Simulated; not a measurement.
# C2H11AlOSi: single points with varied inputs

How do the results and run time of C2H11AlOSi respond when the settings are drawn wide?

Computed with an electronic-structure code, Gaussian basis. Level: the settings change from run to run.

### Step 1. The geometry

An earlier PBE0-D4 in a triple-zeta def2 set relaxation fixed the geometry.

SMILES `[CH3][AlH-]([CH3])[OH+][SiH3]`, 16 atoms, charge 0, spin multiplicity 1.

Atoms are counted from 1 here; the program's logs count them from 0.

Bond lengths: C1–Al2 1.964 Å, C1–H6 1.096 Å, C1–H7 1.096 Å, C1–H8 1.095 Å, Al2–C3 1.965 Å, Al2–O4 1.971 Å, Al2–H9 1.631 Å, C3–H10 1.096 Å, C3–H11 1.095 Å, C3–H12 1.096 Å, O4–Si5 1.706 Å, O4–H13 0.960 Å, Si5–H14 1.474 Å, Si5–H15 1.474 Å, Si5–H16 1.491 Å. Angles: Al2–C1–H6 112.1°, Al2–C1–H7 111.1°, Al2–C1–H8 112.5°, H6–C1–H7 106.3°, H6–C1–H8 107.5°, H7–C1–H8 106.9°, C1–Al2–C3 119.9°, C1–Al2–O4 105.3°, C1–Al2–H9 116.8°, C3–Al2–O4 105.1°, C3–Al2–H9 116.7°, O4–Al2–H9 84.5°, Al2–C3–H10 112.1°, Al2–C3–H11 112.6°, Al2–C3–H12 111.1°, H10–C3–H11 107.5°, H10–C3–H12 106.3°, H11–C3–H12 106.8° and more.

As a file:

```
C    -1.34062    0.86838    1.61936
Al    0.18691    0.07554    0.67241
C     0.88163   -1.67567    1.22989
O    -0.42654   -0.18146   -1.18258
Si    0.46447    0.73477   -2.31205
H    -2.17500    0.16455    1.71688
H    -1.06477    1.16263    2.63792
H    -1.72245    1.76555    1.12214
H     1.25739    1.11146    0.00744
H     0.08675   -2.42501    1.31821
H     1.63135   -2.07026    0.53687
H     1.35927   -1.61604    2.21399
H    -1.11325   -0.76727   -1.50984
H     1.87761    0.31661   -2.34186
H     0.26565    2.17870   -2.09439
H    -0.19140    0.33490   -3.59018
```

### Step 2. BHLYP/cc-pVDZ

Set apart from the defaults: atoms shaken by 0.03 Å.

Contents of in.yaml:

```yaml
crystal:
  periodic: [false, false, false]
  atoms:
    - {symbol: C, position_ang: [-1.322849, 0.845587, 1.603046]}
    - {symbol: Al, position_ang: [0.153282, 0.084097, 0.615376]}
    - {symbol: C, position_ang: [0.900577, -1.670692, 1.215056]}
    - {symbol: O, position_ang: [-0.360201, -0.147468, -1.179670]}
    - {symbol: Si, position_ang: [0.457774, 0.746067, -2.327583]}
    - {symbol: H, position_ang: [-2.171863, 0.203784, 1.700290]}
    - {symbol: H, position_ang: [-1.050500, 1.215835, 2.630694]}
    - {symbol: H, position_ang: [-1.704345, 1.726087, 1.161856]}
    - {symbol: H, position_ang: [1.237156, 1.074916, 0.069704]}
    - {symbol: H, position_ang: [0.086173, -2.457315, 1.321060]}
    - {symbol: H, position_ang: [1.630521, -2.072049, 0.506279]}
    - {symbol: H, position_ang: [1.355995, -1.627364, 2.206209]}
    - {symbol: H, position_ang: [-1.074107, -0.733650, -1.453065]}
    - {symbol: H, position_ang: [1.870765, 0.292427, -2.328963]}
    - {symbol: H, position_ang: [0.284658, 2.156629, -2.146659]}
    - {symbol: H, position_ang: [-0.132281, 0.363096, -3.571456]}
basis:
  gaussian: {orbitals: cc-pVDZ}
hamiltonian: {xc: {name: BHLYP}}
```

Command:

```bash
dft run in.yaml --threads 4 --pin off --events-out ev --progress --plain --max-ram 11315MiB
```

The program printed:

```text
Functional definition: BHLYP
  name "BHLYP"
  cite "Becke, J. Chem. Phys. 98, 1372 (1993) doi:10.1063/1.464304"
  cite "Becke, Phys. Rev. A 38, 3098 (1988) doi:10.1103/PhysRevA.38.3098"
  cite "Lee, Yang & Parr, Phys. Rev. B 37, 785 (1988) doi:10.1103/PhysRevB.37.785"
  parameter a = 0.5
  exchange = (1 - a)*b88_x + a*exact_x
  correlation = lyp_c
1823 factors; their error is unknown
mean field evaluation 1: about -18765.1344 eV, gradient 6.0e1 eV
mean field evaluation 2: about -18766.6591 eV, gradient 5.4e1 eV
mean field evaluation 4: about -18773.2028 eV, gradient 2.2e0 eV
mean field evaluation 8: about -18773.2135 eV, gradient 4.3e-2 eV
mean field evaluation 16: about -18773.4807 eV, gradient 1.3e-5 eV
mean field -18773.48067389 eV, -689.9126896434 hartree, gradient 1.3e-5 eV, S^2 0.000000; 0 other end points of the search recorded, 0 dependent functions left out
reference -18773.48088326 eV, -689.9126973373 hartree; 29, 29 occupied and 104, 104 virtual orbitals, 1823 factors
Total energy: -18773.48088326 eV, -689.9126973373 hartree
```

Run time: 1.6 s. Hardware: 4 threads of Arm Neoverse V2, shared host; peak memory 0.31 GiB.

### Step 3. wB97M-V/def2-SVPD

Options: multiplicity 3, a point charge of 0.50 e beside it.

Contents of in.yaml:

```yaml
crystal:
  periodic: [false, false, false]
  atoms:
    - {symbol: C, position_ang: [-1.340619, 0.868382, 1.619357]}
    - {symbol: Al, position_ang: [0.186908, 0.075544, 0.672410]}
    - {symbol: C, position_ang: [0.881629, -1.675672, 1.229894]}
    - {symbol: O, position_ang: [-0.426540, -0.181456, -1.182581]}
    - {symbol: Si, position_ang: [0.464470, 0.734768, -2.312053]}
    - {symbol: H, position_ang: [-2.175002, 0.164548, 1.716880]}
    - {symbol: H, position_ang: [-1.064768, 1.162631, 2.637920]}
    - {symbol: H, position_ang: [-1.722448, 1.765553, 1.122139]}
    - {symbol: H, position_ang: [1.257387, 1.111464, 0.007444]}
    - {symbol: H, position_ang: [0.086751, -2.425006, 1.318205]}
    - {symbol: H, position_ang: [1.631350, -2.070256, 0.536865]}
    - {symbol: H, position_ang: [1.359272, -1.616037, 2.213994]}
    - {symbol: H, position_ang: [-1.113253, -0.767266, -1.509838]}
    - {symbol: H, position_ang: [1.877613, 0.316605, -2.341863]}
    - {symbol: H, position_ang: [0.265648, 2.178699, -2.094391]}
    - {symbol: H, position_ang: [-0.191401, 0.334901, -3.590182]}
basis:
  gaussian: {orbitals: def2-SVPD, point_charges: [{charge: 0.50, position_ang: [5.353, -0.396, -0.616]}]}
magnetization: {spin_polarized: true, initial_magnetization: 2}
hamiltonian: {xc: {name: wB97M-V}}
```

Launched as before.

The program printed (excerpt; [...] marks lines left out):

```text
Functional definition: wB97M-V
  name "wB97M-V"
  cite "Mardirossian & Head-Gordon, J. Chem. Phys. 144, 214110 (2016) doi:10.1063/1.4952647"
  cite "Becke, J. Chem. Phys. 107, 8554 (1997) doi:10.1063/1.475007"
  cite "Vydrov & Van Voorhis, J. Chem. Phys. 133, 244103 (2010) doi:10.1063/1.3521275"
  # Of w^i u^j: cxij and so on, Table III.
[...]
  gx(w, u) = 1 - cx + cx01*u + cx10*w
  gss(w, u) = css00 + css04*u^4 + css10*w + css20*w^2 + css43*w^4*u^3
  gos(w, u) = cos00 + cos10*w + (cos20 + cos21*u)*w^2 + (cos60 + cos61*u)*w^6
[...]
      + integral(e_c_pw_mod_opposite_spin*gos(b97_w_opposite, b97_u_opposite)) + vv10(b, c)
1702 factors; their error is unknown
761 factors; integrals over basis functions are off by at most 2.4e-6 eV
[...]
mean field -18759.30524169 eV, -689.3917521184 hartree, gradient 8.6e-6 eV, S^2 2.008609; 6 other end points of the search recorded, 0 dependent functions left out
reference -18759.30534017 eV, -689.3917557375 hartree; 30, 28 occupied and 169, 171 virtual orbitals, 1702 factors
Total energy: -18759.30534017 eV, -689.3917557375 hartree
```

Run time: 1.9 min. Hardware: 4 threads of Arm Neoverse V2, shared host; peak memory 1.7 GiB.

⟨S²⟩ 2.009.

### Step 4. wPBEh/STO-3G

Options: charge -1, multiplicity 2, coordinates scaled by 0.96, high accuracy.

Contents of in.yaml:

```yaml
crystal:
  periodic: [false, false, false]
  atoms:
    - {symbol: C, position_ang: [-1.286994, 0.833646, 1.554583]}
    - {symbol: Al, position_ang: [0.179431, 0.072522, 0.645514]}
    - {symbol: C, position_ang: [0.846364, -1.608645, 1.180699]}
    - {symbol: O, position_ang: [-0.409478, -0.174198, -1.135278]}
    - {symbol: Si, position_ang: [0.445892, 0.705377, -2.219571]}
    - {symbol: H, position_ang: [-2.088002, 0.157966, 1.648205]}
    - {symbol: H, position_ang: [-1.022177, 1.116126, 2.532403]}
    - {symbol: H, position_ang: [-1.653550, 1.694931, 1.077253]}
    - {symbol: H, position_ang: [1.207092, 1.067006, 0.007146]}
    - {symbol: H, position_ang: [0.083281, -2.328006, 1.265477]}
    - {symbol: H, position_ang: [1.566096, -1.987446, 0.515390]}
    - {symbol: H, position_ang: [1.304901, -1.551396, 2.125434]}
    - {symbol: H, position_ang: [-1.068723, -0.736575, -1.449444]}
    - {symbol: H, position_ang: [1.802508, 0.303941, -2.248188]}
    - {symbol: H, position_ang: [0.255022, 2.091551, -2.010615]}
    - {symbol: H, position_ang: [-0.183745, 0.321505, -3.446575]}
basis:
  gaussian: {orbitals: STO-3G}
total_charge: -1
magnetization: {spin_polarized: true, initial_magnetization: 1}
hamiltonian: {xc: {name: wPBEh}}
accuracy: high
```

The command is unchanged.

The program printed (excerpt; [...] marks lines left out):

```text
Functional definition: wPBEh
  name "wPBEh"
  cite "Heyd, Scuseria & Ernzerhof, J. Chem. Phys. 118, 8207 (2003) doi:10.1063/1.1564060"
  cite "Krukau, Vydrov, Izmaylov & Scuseria, J. Chem. Phys. 125, 224106 (2006) doi:10.1063/1.2404663"
  cite "Heyd & Scuseria, J. Chem. Phys. 120, 7274 (2004) doi:10.1063/1.1668634"
  cite "Ernzerhof & Perdew, J. Chem. Phys. 109, 3313 (1998) doi:10.1063/1.476928"
  cite "Perdew, Burke & Ernzerhof, Phys. Rev. Lett. 77, 3865 (1996) doi:10.1103/PhysRevLett.77.3865"
  parent pbe
[...]
975 factors; integrals over basis functions are off by at most 2.1e-8 eV
108 factors; integrals over basis functions are off by at most 5.0e-10 eV
[...]
mean field -18533.16232788 eV, -681.0811533210 hartree, gradient 5.3e-8 eV, S^2 0.752754; 0 other end points of the search recorded, 0 dependent functions left out
reference -18533.16233085 eV, -681.0811534302 hartree; 30, 29 occupied and 14, 15 virtual orbitals, 975 factors
Total energy: -18533.16233085 eV, -681.0811534302 hartree
```

Run time: 3.4 s. Hardware: 4 threads of Arm Neoverse V2, shared host; peak memory 0.31 GiB.

⟨S²⟩ 0.753.

### Step 5. BCCD(T)/cc-pVDZ

Options: atoms shaken by 0.15 Å, 1 DIIS vectors.

Contents of in.yaml:

```yaml
crystal:
  periodic: [false, false, false]
  atoms:
    - {symbol: C, position_ang: [-1.022984, 0.639439, 1.761933]}
    - {symbol: Al, position_ang: [0.305747, 0.106459, 0.628480]}
    - {symbol: C, position_ang: [1.145021, -1.751519, 1.183135]}
    - {symbol: O, position_ang: [-0.288658, -0.143269, -1.317188]}
    - {symbol: Si, position_ang: [0.555090, 0.785031, -2.056874]}
    - {symbol: H, position_ang: [-2.212249, 0.228379, 1.655091]}
    - {symbol: H, position_ang: [-0.959084, 1.108289, 2.544064]}
    - {symbol: H, position_ang: [-1.637877, 1.688502, 1.192575]}
    - {symbol: H, position_ang: [1.561724, 1.157178, 0.239831]}
    - {symbol: H, position_ang: [0.166197, -2.428863, 1.528576]}
    - {symbol: H, position_ang: [1.612506, -1.851449, 0.569704]}
    - {symbol: H, position_ang: [1.379948, -1.564904, 2.233363]}
    - {symbol: H, position_ang: [-0.776495, -0.832347, -1.664831]}
    - {symbol: H, position_ang: [1.706614, 0.544241, -2.175129]}
    - {symbol: H, position_ang: [0.488567, 2.257577, -1.976144]}
    - {symbol: H, position_ang: [-0.445344, 0.272197, -3.536603]}
basis:
  gaussian: {orbitals: cc-pVDZ}
hamiltonian: {xc: {name: HF}}
correlation: {method: bccd_t, diis_vectors: 1}
```

Launched as before.

The program printed (excerpt; [...] marks lines left out):

```text
Functional definition: HF
  name "HF"
  cite "Fock, Z. Phys. 61, 126 (1930) doi:10.1007/BF01340294"
  parent pbe
[...]
1226 factors; integrals over basis functions are off by at most 1.4e-3 eV
[...]
mean field -18707.17835278 eV, -687.4761242837 hartree, gradient 7.3e-7 eV, S^2 0.000000; 0 other end points of the search recorded, 0 dependent functions left out
13 core orbitals not correlated: weight in the atoms' cores, before any rotation towards them, 1.000 or more for the frozen orbitals, at most 0.000 for the correlated occupied ones
reference -18707.17835278 eV, -687.4761242837 hartree; 16, 16 occupied and 104, 104 virtual orbitals, 1226 factors
second order -18.33358667 eV of doubles, -0.00000000 eV of singles
cycle   1  -19.74234017 eV  change    -1.4e0 eV  update   1.0e-1
[...]
cycle  13  -20.40347601 eV  change   -1.1e-6 eV  update   1.7e-5
perturbative correction -0.54059861 eV, -0.0198666323 hartree
Total energy: -18728.12242739 eV, -688.2458048293 hartree
```

It took 17 s on 4 threads of Arm Neoverse V2, shared host; peak memory 1 GiB.

(Continued in part 2 of 2.)
